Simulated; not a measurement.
# GeH4O (triplet): wB97M-V, HSE06 over a scan of the distance Ge1–H5 along a hydrogen transfer, cc-pVDZ

How well do these functionals follow the top wave-function level for GeH4O (triplet) over a scan of the distance Ge1–H5 along a hydrogen transfer?

Program: an electronic-structure code, Gaussian basis. Level of theory: cc-pVDZ, all electrons in the functionals. These are calculated values, not measurements.

Plan: wB97M-V, HSE06, at 1.427 Å; 1.534 Å; 1.638 Å; 1.742 Å; 1.846 Å; 1.950 Å; 2.053 Å; 2.157 Å; 2.261 Å.

15 further runs of the same task are left out: 13 that didn't finish, 2 set aside as unsound or not needed.

### Step 1. The geometry

The geometry derives from fragments relaxed apart (PBE0/def2-TZVP) and kept rigid, so it is no stationary point. A hydrogen atom is moved between rigid fragments. No spin-orbit coupling is included. The filled d shell of Ge may be among the frozen orbitals whatever the setting's name suggests; the logs give the count.

6 atoms, charge 0, spin multiplicity 3.

Atoms are counted from 1 here; the program's logs count them from 0.

Bond lengths: Ge1–H2 1.534 Å, Ge1–H3 1.534 Å, Ge1–H4 1.534 Å, Ge1–H5 1.534 Å. Angles: H2–Ge1–H3 109.5°, H2–Ge1–H4 109.5°, H2–Ge1–H5 109.5°, H3–Ge1–H4 109.5°, H3–Ge1–H5 109.5°, H4–Ge1–H5 109.5°.

No dispersion term is added; wB97M-V holds VV10 nonlocal correlation. HSE06 is the plane-wave form.

The geometry shown and the zero of energy belong to the point 1.534 Å. The yardstick, UCCSDT(Q), and other wave-function levels (R restricted, U unrestricted, valence and pair active spaces) come from earlier runs.

### Step 2. wB97M-V, 1.427 Å

in.yaml

```yaml
crystal:
  periodic: [false, false, false]
  atoms:
    - {symbol: Ge, position_ang: [-0.560108, 0.000000, 0.000000]}
    - {symbol: H, position_ang: [-1.071558, 1.446599, 0.000000]}
    - {symbol: H, position_ang: [-1.071558, -0.723300, 1.252792]}
    - {symbol: H, position_ang: [-1.071558, -0.723299, -1.252792]}
    - {symbol: H, position_ang: [0.866892, 0.000000, 0.000000]}
    - {symbol: O, position_ang: [2.690892, 0.000000, 0.000000]}
basis:
  gaussian: {orbitals: cc-pVDZ}
magnetization: {spin_polarized: true, initial_magnetization: 2}
hamiltonian: {xc: {name: wB97M-V}}
output: {forces: true, orbitals: {seedname: orbitals}}
```

Run with:

```console
$ dft run in.yaml --threads 1 --pin off --events-out ev --progress --plain --max-ram 2393MiB
```

Output, shortened:

```text
Functional definition: wB97M-V
  name "wB97M-V"
  cite "Mardirossian & Head-Gordon, J. Chem. Phys. 144, 214110 (2016) doi:10.1063/1.4952647"
  cite "Becke, J. Chem. Phys. 107, 8554 (1997) doi:10.1063/1.475007"
  cite "Vydrov & Van Voorhis, J. Chem. Phys. 133, 244103 (2010) doi:10.1063/1.3521275"
  # Of w^i u^j: cxij and so on, Table III.
[...]
  gx(w, u) = 1 - cx + cx01*u + cx10*w
  gss(w, u) = css00 + css04*u^4 + css10*w + css20*w^2 + css43*w^4*u^3
  gos(w, u) = cos00 + cos10*w + (cos20 + cos21*u)*w^2 + (cos60 + cos61*u)*w^6
[...]
      + integral(e_c_pw_mod_opposite_spin*gos(b97_w_opposite, b97_u_opposite)) + vv10(b, c)
624 factors; integrals over basis functions are off by at most 1.2e-3 eV
187 factors; integrals over basis functions are off by at most 4.6e-5 eV
[...]
mean field -58620.36983941 eV, -2154.2588572844 hartree, gradient 1.7e-10 eV, S^2 2.003656; 5 other end points of the search recorded, 0 dependent functions left out
[...]
reference -58620.36987375 eV, -2154.2588585464 hartree; 23, 21 occupied and 38, 40 virtual orbitals, 624 factors
WARN: the results are in doubt because the forces break the atoms' symmetry
Total energy: -58620.36987375 eV, -2154.2588585464 hartree
Atom 0 at    -0.560108     0.000000     0.000000 Å, force    -2.533133    -0.008881     0.016811 eV/Å
Atom 1 at    -1.071558     1.446599     0.000000 Å, force    -0.005560    -0.023247    -0.006040 eV/Å
Atom 2 at    -1.071558    -0.723300     1.252792 Å, force    -0.006982     0.014056    -0.024836 eV/Å
Atom 3 at    -1.071558    -0.723299    -1.252792 Å, force    -0.005494     0.016520     0.017023 eV/Å
Atom 4 at     0.866892     0.000000     0.000000 Å, force     2.246076     0.000173    -0.000367 eV/Å
Atom 5 at     2.690892     0.000000     0.000000 Å, force     0.305093     0.001379    -0.002592 eV/Å
Dipole moment:    -0.054061     0.000127    -0.000246 e Å
In doubt: the forces break the atoms' symmetry
```

Wall time 1.7 min (1 thread of Intel Xeon Platinum 8375C at 2.90GHz, shared host); peak memory 0.31 GiB.

From the report: ⟨S²⟩ of the determinant 2.004 (pure triplet: 2.00). The program marks this result as in doubt; its last lines say why.

### Step 3. wB97M-V, 1.534 Å

in.yaml

```yaml
crystal:
  periodic: [false, false, false]
  atoms:
    - {symbol: Ge, position_ang: [-0.561275, 0.000000, 0.000000]}
    - {symbol: H, position_ang: [-1.072725, 1.446599, 0.000000]}
    - {symbol: H, position_ang: [-1.072725, -0.723300, 1.252792]}
    - {symbol: H, position_ang: [-1.072725, -0.723299, -1.252792]}
    - {symbol: H, position_ang: [0.973074, 0.000000, 0.000000]}
    - {symbol: O, position_ang: [2.689725, 0.000000, 0.000000]}
basis:
  gaussian: {orbitals: cc-pVDZ}
magnetization: {spin_polarized: true, initial_magnetization: 2}
hamiltonian: {xc: {name: wB97M-V}}
output: {orbitals: {seedname: orbitals}}
```

Launched as before.

Output, shortened:

```text
Functional definition: wB97M-V
  name "wB97M-V"
  cite "Mardirossian & Head-Gordon, J. Chem. Phys. 144, 214110 (2016) doi:10.1063/1.4952647"
  cite "Becke, J. Chem. Phys. 107, 8554 (1997) doi:10.1063/1.475007"
  cite "Vydrov & Van Voorhis, J. Chem. Phys. 133, 244103 (2010) doi:10.1063/1.3521275"
  # Of w^i u^j: cxij and so on, Table III.
[...]
  gx(w, u) = 1 - cx + cx01*u + cx10*w
  gss(w, u) = css00 + css04*u^4 + css10*w + css20*w^2 + css43*w^4*u^3
  gos(w, u) = cos00 + cos10*w + (cos20 + cos21*u)*w^2 + (cos60 + cos61*u)*w^6
[...]
      + integral(e_c_pw_mod_opposite_spin*gos(b97_w_opposite, b97_u_opposite)) + vv10(b, c)
624 factors; integrals over basis functions are off by at most 1.1e-3 eV
187 factors; integrals over basis functions are off by at most 4.7e-5 eV
[...]
mean field -58620.48416679 eV, -2154.2630587384 hartree, gradient 2.8e-6 eV, S^2 2.005132; 2 other end points of the search recorded, 0 dependent functions left out
reference -58620.48420132 eV, -2154.2630600073 hartree; 23, 21 occupied and 38, 40 virtual orbitals, 624 factors
Total energy: -58620.48420132 eV, -2154.2630600073 hartree
```

Run time: 1.8 min. Hardware: 1 thread of Intel Xeon Platinum 8375C at 2.90GHz, shared host; peak memory 0.31 GiB.

From the report: ⟨S²⟩ of the determinant 2.005 (pure triplet: 2.00).

### Step 4. wB97M-V, 1.638 Å

in.yaml

```yaml
crystal:
  periodic: [false, false, false]
  atoms:
    - {symbol: Ge, position_ang: [-0.562403, 0.000000, 0.000000]}
    - {symbol: H, position_ang: [-1.073853, 1.446599, 0.000000]}
    - {symbol: H, position_ang: [-1.073853, -0.723300, 1.252792]}
    - {symbol: H, position_ang: [-1.073853, -0.723299, -1.252792]}
    - {symbol: H, position_ang: [1.075597, 0.000000, 0.000000]}
    - {symbol: O, position_ang: [2.688597, 0.000000, 0.000000]}
basis:
  gaussian: {orbitals: cc-pVDZ}
magnetization: {spin_polarized: true, initial_magnetization: 2}
hamiltonian: {xc: {name: wB97M-V}}
output: {orbitals: {seedname: orbitals}}
```

The command is unchanged.

Output, shortened:

```text
Functional definition: wB97M-V
  name "wB97M-V"
  cite "Mardirossian & Head-Gordon, J. Chem. Phys. 144, 214110 (2016) doi:10.1063/1.4952647"
  cite "Becke, J. Chem. Phys. 107, 8554 (1997) doi:10.1063/1.475007"
  cite "Vydrov & Van Voorhis, J. Chem. Phys. 133, 244103 (2010) doi:10.1063/1.3521275"
  # Of w^i u^j: cxij and so on, Table III.
[...]
  gx(w, u) = 1 - cx + cx01*u + cx10*w
  gss(w, u) = css00 + css04*u^4 + css10*w + css20*w^2 + css43*w^4*u^3
  gos(w, u) = cos00 + cos10*w + (cos20 + cos21*u)*w^2 + (cos60 + cos61*u)*w^6
[...]
      + integral(e_c_pw_mod_opposite_spin*gos(b97_w_opposite, b97_u_opposite)) + vv10(b, c)
624 factors; integrals over basis functions are off by at most 1.2e-3 eV
187 factors; integrals over basis functions are off by at most 4.7e-5 eV
[...]
mean field -58620.43395885 eV, -2154.2612136304 hartree, gradient 4.7e-6 eV, S^2 2.008305; 2 other end points of the search recorded, 0 dependent functions left out
reference -58620.43399355 eV, -2154.2612149057 hartree; 23, 21 occupied and 38, 40 virtual orbitals, 624 factors
Total energy: -58620.43399355 eV, -2154.2612149057 hartree
```

Run time: 1.8 min. Hardware: 1 thread of Intel Xeon Platinum 8375C at 2.90GHz, shared host; peak memory 0.31 GiB.

From the report: ⟨S²⟩ of the determinant 2.008 (pure triplet: 2.00).

From 1.534 Å: +0.050 eV.

### Step 5. wB97M-V, 1.742 Å

in.yaml

```yaml
crystal:
  periodic: [false, false, false]
  atoms:
    - {symbol: Ge, position_ang: [-0.563534, 0.000000, 0.000000]}
    - {symbol: H, position_ang: [-1.074984, 1.446599, 0.000000]}
    - {symbol: H, position_ang: [-1.074984, -0.723300, 1.252792]}
    - {symbol: H, position_ang: [-1.074984, -0.723299, -1.252792]}
    - {symbol: H, position_ang: [1.178466, 0.000000, 0.000000]}
    - {symbol: O, position_ang: [2.687466, 0.000000, 0.000000]}
basis:
  gaussian: {orbitals: cc-pVDZ}
magnetization: {spin_polarized: true, initial_magnetization: 2}
hamiltonian: {xc: {name: wB97M-V}}
output: {orbitals: {seedname: orbitals}}
```

Launched as before.

Output, shortened:

```text
Functional definition: wB97M-V
  name "wB97M-V"
  cite "Mardirossian & Head-Gordon, J. Chem. Phys. 144, 214110 (2016) doi:10.1063/1.4952647"
  cite "Becke, J. Chem. Phys. 107, 8554 (1997) doi:10.1063/1.475007"
  cite "Vydrov & Van Voorhis, J. Chem. Phys. 133, 244103 (2010) doi:10.1063/1.3521275"
  # Of w^i u^j: cxij and so on, Table III.
[...]
  gx(w, u) = 1 - cx + cx01*u + cx10*w
  gss(w, u) = css00 + css04*u^4 + css10*w + css20*w^2 + css43*w^4*u^3
  gos(w, u) = cos00 + cos10*w + (cos20 + cos21*u)*w^2 + (cos60 + cos61*u)*w^6
[...]
      + integral(e_c_pw_mod_opposite_spin*gos(b97_w_opposite, b97_u_opposite)) + vv10(b, c)
624 factors; integrals over basis functions are off by at most 1.5e-3 eV
187 factors; integrals over basis functions are off by at most 4.6e-5 eV
[...]
mean field -58620.33497666 eV, -2154.2575761021 hartree, gradient 7.2e-6 eV, S^2 2.013962; 2 other end points of the search recorded, 0 dependent functions left out
reference -58620.33501152 eV, -2154.2575773831 hartree; 23, 21 occupied and 38, 40 virtual orbitals, 624 factors
Total energy: -58620.33501152 eV, -2154.2575773831 hartree
```

Run time: 94 s. Hardware: 1 thread of Intel Xeon Platinum 8375C at 2.90GHz, shared host; peak memory 0.31 GiB.

From the report: ⟨S²⟩ of the determinant 2.014 (pure triplet: 2.00).

From 1.534 Å: +0.149 eV.

### Step 6. wB97M-V, 1.846 Å

in.yaml

```yaml
crystal:
  periodic: [false, false, false]
  atoms:
    - {symbol: Ge, position_ang: [-0.564665, 0.000000, 0.000000]}
    - {symbol: H, position_ang: [-1.076115, 1.446599, 0.000000]}
    - {symbol: H, position_ang: [-1.076115, -0.723300, 1.252792]}
    - {symbol: H, position_ang: [-1.076115, -0.723299, -1.252792]}
    - {symbol: H, position_ang: [1.281335, 0.000000, 0.000000]}
    - {symbol: O, position_ang: [2.686335, 0.000000, 0.000000]}
basis:
  gaussian: {orbitals: cc-pVDZ}
magnetization: {spin_polarized: true, initial_magnetization: 2}
hamiltonian: {xc: {name: wB97M-V}}
output: {forces: true, orbitals: {seedname: orbitals}}
```

Same command.

Output:

```text
Functional definition: wB97M-V
  name "wB97M-V"
  cite "Mardirossian & Head-Gordon, J. Chem. Phys. 144, 214110 (2016) doi:10.1063/1.4952647"
  cite "Becke, J. Chem. Phys. 107, 8554 (1997) doi:10.1063/1.475007"
  cite "Vydrov & Van Voorhis, J. Chem. Phys. 133, 244103 (2010) doi:10.1063/1.3521275"
  # Of w^i u^j: cxij and so on, Table III.
  parameter omega = 0.3/bohr
  parameter cx = 0.15
  parameter cx01 = 1.007
  parameter cx10 = 0.259
  parameter css00 = 0.443
  parameter css04 = -1.437
  parameter css10 = -4.535
  parameter css20 = -3.390
  parameter css43 = 4.278
  parameter cos00 = 1.000
  parameter cos10 = 1.358
  parameter cos20 = 2.924
  parameter cos21 = -8.812
  parameter cos60 = -1.390
  parameter cos61 = 9.142
  parameter b = 6.0
  parameter c = 0.01
  gx(w, u) = 1 - cx + cx01*u + cx10*w
  gss(w, u) = css00 + css04*u^4 + css10*w + css20*w^2 + css43*w^4*u^3
  gos(w, u) = cos00 + cos10*w + (cos20 + cos21*u)*w^2 + (cos60 + cos61*u)*w^6
  exchange = spin_sum(e_x_unif_sr(omega)*gx(b97_w, b97_u_x)) + cx*exact_x_sr(omega) + exact_x_lr(omega)
  correlation = spin_sum(e_c_pw_mod_same_spin*gss(b97_w, b97_u_same))
      + integral(e_c_pw_mod_opposite_spin*gos(b97_w_opposite, b97_u_opposite)) + vv10(b, c)
626 factors; integrals over basis functions are off by at most 1.4e-3 eV
187 factors; integrals over basis functions are off by at most 4.5e-5 eV
mean field evaluation 1: about -58618.9787 eV, gradient 1.5e1 eV
mean field evaluation 2: about -58619.2958 eV, gradient 1.5e1 eV
mean field evaluation 4: about -58620.2643 eV, gradient 6.7e-1 eV
mean field evaluation 8: about -58620.2962 eV, gradient 1.1e-1 eV
mean field evaluation 16: about -58620.2964 eV, gradient 1.2e-4 eV
mean field evaluation 32: about -58620.2964 eV, gradient 3.3e-2 eV
mean field evaluation 64: about -58620.2964 eV, gradient 9.7e-4 eV
Error: SIGTERM received: run cancelled behind 78 evaluations of the mean field
```

Run time: 3 min. Hardware: 1 thread of Intel Xeon Platinum 8375C at 2.90GHz, shared host.

The run was cut at its time limit; it gives no energy for the table.

### Step 7. wB97M-V, 1.950 Å

in.yaml

```yaml
crystal:
  periodic: [false, false, false]
  atoms:
    - {symbol: Ge, position_ang: [-0.565796, 0.000000, 0.000000]}
    - {symbol: H, position_ang: [-1.077246, 1.446599, 0.000000]}
    - {symbol: H, position_ang: [-1.077246, -0.723300, 1.252792]}
    - {symbol: H, position_ang: [-1.077246, -0.723299, -1.252792]}
    - {symbol: H, position_ang: [1.384204, 0.000000, 0.000000]}
    - {symbol: O, position_ang: [2.685204, 0.000000, 0.000000]}
basis:
  gaussian: {orbitals: cc-pVDZ}
magnetization: {spin_polarized: true, initial_magnetization: 2}
hamiltonian: {xc: {name: wB97M-V}}
output: {forces: true, orbitals: {seedname: orbitals}}
```

Same command.

Output, shortened:

```text
Functional definition: wB97M-V
  name "wB97M-V"
  cite "Mardirossian & Head-Gordon, J. Chem. Phys. 144, 214110 (2016) doi:10.1063/1.4952647"
  cite "Becke, J. Chem. Phys. 107, 8554 (1997) doi:10.1063/1.475007"
  cite "Vydrov & Van Voorhis, J. Chem. Phys. 133, 244103 (2010) doi:10.1063/1.3521275"
  # Of w^i u^j: cxij and so on, Table III.
[...]
  gx(w, u) = 1 - cx + cx01*u + cx10*w
  gss(w, u) = css00 + css04*u^4 + css10*w + css20*w^2 + css43*w^4*u^3
  gos(w, u) = cos00 + cos10*w + (cos20 + cos21*u)*w^2 + (cos60 + cos61*u)*w^6
[...]
      + integral(e_c_pw_mod_opposite_spin*gos(b97_w_opposite, b97_u_opposite)) + vv10(b, c)
628 factors; integrals over basis functions are off by at most 9.7e-4 eV
187 factors; integrals over basis functions are off by at most 4.4e-5 eV
[...]
mean field -58620.40764137 eV, -2154.2602464810 hartree, gradient 8.4e-11 eV, S^2 2.018231; 3 other end points of the search recorded, 0 dependent functions left out
[...]
reference -58620.40767642 eV, -2154.2602477689 hartree; 23, 21 occupied and 38, 40 virtual orbitals, 628 factors
WARN: the results are in doubt because the forces break the atoms' symmetry
Total energy: -58620.40767642 eV, -2154.2602477689 hartree
Atom 0 at    -0.565796     0.000000     0.000000 Å, force     0.275908    -0.022886     0.012450 eV/Å
Atom 1 at    -1.077246     1.446599     0.000000 Å, force     0.152552     0.062964    -0.004736 eV/Å
Atom 2 at    -1.077246    -0.723300     1.252792 Å, force     0.151029    -0.022996     0.050224 eV/Å
Atom 3 at    -1.077246    -0.723299    -1.252792 Å, force     0.151746    -0.020804    -0.055899 eV/Å
Atom 4 at     1.384204     0.000000     0.000000 Å, force     1.892870     0.000474    -0.000308 eV/Å
Atom 5 at     2.685204     0.000000     0.000000 Å, force    -2.624104     0.003248    -0.001730 eV/Å
Dipole moment:    -0.445404     0.000167    -0.000094 e Å
In doubt: the forces break the atoms' symmetry
```

Wall time 2.6 min (1 thread of Intel Xeon Platinum 8375C at 2.90GHz, shared host); peak memory 0.31 GiB.

From the report: ⟨S²⟩ of the determinant 2.018 (pure triplet: 2.00). The program marks this result as in doubt; its last lines say why.

From 1.534 Å: +0.077 eV.

### Step 8. wB97M-V, 2.053 Å

in.yaml

```yaml
crystal:
  periodic: [false, false, false]
  atoms:
    - {symbol: Ge, position_ang: [-0.566917, 0.000000, 0.000000]}
    - {symbol: H, position_ang: [-1.078367, 1.446599, 0.000000]}
    - {symbol: H, position_ang: [-1.078366, -0.723300, 1.252792]}
    - {symbol: H, position_ang: [-1.078367, -0.723299, -1.252792]}
    - {symbol: H, position_ang: [1.486083, 0.000000, 0.000000]}
    - {symbol: O, position_ang: [2.684083, 0.000000, 0.000000]}
basis:
  gaussian: {orbitals: cc-pVDZ}
magnetization: {spin_polarized: true, initial_magnetization: 2}
hamiltonian: {xc: {name: wB97M-V}}
output: {orbitals: {seedname: orbitals}}
```

Same command.

Output, shortened:

```text
Functional definition: wB97M-V
  name "wB97M-V"
  cite "Mardirossian & Head-Gordon, J. Chem. Phys. 144, 214110 (2016) doi:10.1063/1.4952647"
  cite "Becke, J. Chem. Phys. 107, 8554 (1997) doi:10.1063/1.475007"
  cite "Vydrov & Van Voorhis, J. Chem. Phys. 133, 244103 (2010) doi:10.1063/1.3521275"
  # Of w^i u^j: cxij and so on, Table III.
[...]
  gx(w, u) = 1 - cx + cx01*u + cx10*w
  gss(w, u) = css00 + css04*u^4 + css10*w + css20*w^2 + css43*w^4*u^3
  gos(w, u) = cos00 + cos10*w + (cos20 + cos21*u)*w^2 + (cos60 + cos61*u)*w^6
[...]
      + integral(e_c_pw_mod_opposite_spin*gos(b97_w_opposite, b97_u_opposite)) + vv10(b, c)
628 factors; integrals over basis functions are off by at most 9.4e-4 eV
187 factors; integrals over basis functions are off by at most 4.3e-5 eV
[...]
mean field -58620.66696879 eV, -2154.2697765877 hartree, gradient 3.5e-6 eV, S^2 2.011681; 1 other end points of the search recorded, 0 dependent functions left out
reference -58620.66700386 eV, -2154.2697778767 hartree; 23, 21 occupied and 38, 40 virtual orbitals, 628 factors
Total energy: -58620.66700386 eV, -2154.2697778767 hartree
```

Wall time 91 s (1 thread of Intel Xeon Platinum 8375C at 2.90GHz, shared host); peak memory 0.31 GiB.

From the report: ⟨S²⟩ of the determinant 2.012 (pure triplet: 2.00).

From 1.534 Å: -0.183 eV.

### Step 9. wB97M-V, 2.157 Å

in.yaml

```yaml
crystal:
  periodic: [false, false, false]
  atoms:
    - {symbol: Ge, position_ang: [-0.568048, 0.000000, 0.000000]}
    - {symbol: H, position_ang: [-1.079498, 1.446599, 0.000000]}
    - {symbol: H, position_ang: [-1.079498, -0.723300, 1.252792]}
    - {symbol: H, position_ang: [-1.079498, -0.723299, -1.252792]}
    - {symbol: H, position_ang: [1.588952, 0.000000, 0.000000]}
    - {symbol: O, position_ang: [2.682952, 0.000000, 0.000000]}
basis:
  gaussian: {orbitals: cc-pVDZ}
magnetization: {spin_polarized: true, initial_magnetization: 2}
hamiltonian: {xc: {name: wB97M-V}}
output: {forces: true, orbitals: {seedname: orbitals}}
```

Same command.

Output, shortened:

```text
Functional definition: wB97M-V
  name "wB97M-V"
  cite "Mardirossian & Head-Gordon, J. Chem. Phys. 144, 214110 (2016) doi:10.1063/1.4952647"
  cite "Becke, J. Chem. Phys. 107, 8554 (1997) doi:10.1063/1.475007"
  cite "Vydrov & Van Voorhis, J. Chem. Phys. 133, 244103 (2010) doi:10.1063/1.3521275"
  # Of w^i u^j: cxij and so on, Table III.
[...]
  gx(w, u) = 1 - cx + cx01*u + cx10*w
  gss(w, u) = css00 + css04*u^4 + css10*w + css20*w^2 + css43*w^4*u^3
  gos(w, u) = cos00 + cos10*w + (cos20 + cos21*u)*w^2 + (cos60 + cos61*u)*w^6
[...]
      + integral(e_c_pw_mod_opposite_spin*gos(b97_w_opposite, b97_u_opposite)) + vv10(b, c)
626 factors; integrals over basis functions are off by at most 1.9e-3 eV
187 factors; integrals over basis functions are off by at most 4.2e-5 eV
[...]
mean field -58620.97066085 eV, -2154.2809370651 hartree, gradient 9.9e-11 eV, S^2 2.006581; 3 other end points of the search recorded, 0 dependent functions left out
[...]
reference -58620.97069593 eV, -2154.2809383543 hartree; 23, 21 occupied and 38, 40 virtual orbitals, 626 factors
WARN: the results are in doubt because the forces break the atoms' symmetry
Total energy: -58620.97069593 eV, -2154.2809383543 hartree
Atom 0 at    -0.568048     0.000000     0.000000 Å, force    -0.464161    -0.026947     0.005011 eV/Å
Atom 1 at    -1.079498     1.446599     0.000000 Å, force     0.120515     0.102756    -0.001918 eV/Å
Atom 2 at    -1.079498    -0.723300     1.252792 Å, force     0.119276    -0.040476     0.086119 eV/Å
Atom 3 at    -1.079498    -0.723299    -1.252792 Å, force     0.119509    -0.039587    -0.088416 eV/Å
Atom 4 at     1.588952     0.000000     0.000000 Å, force     2.579227     0.000553    -0.000130 eV/Å
Atom 5 at     2.682952     0.000000     0.000000 Å, force    -2.474367     0.003703    -0.000666 eV/Å
Dipole moment:    -0.425524     0.000235    -0.000045 e Å
In doubt: the forces break the atoms' symmetry
```

It took 2.2 min on 1 thread of Intel Xeon Platinum 8375C at 2.90GHz, shared host; peak memory 0.31 GiB.

From the report: ⟨S²⟩ of the determinant 2.007 (pure triplet: 2.00). The program marks this result as in doubt; its last lines say why.

From 1.534 Å: -0.486 eV.

[end of part 1 of 2]
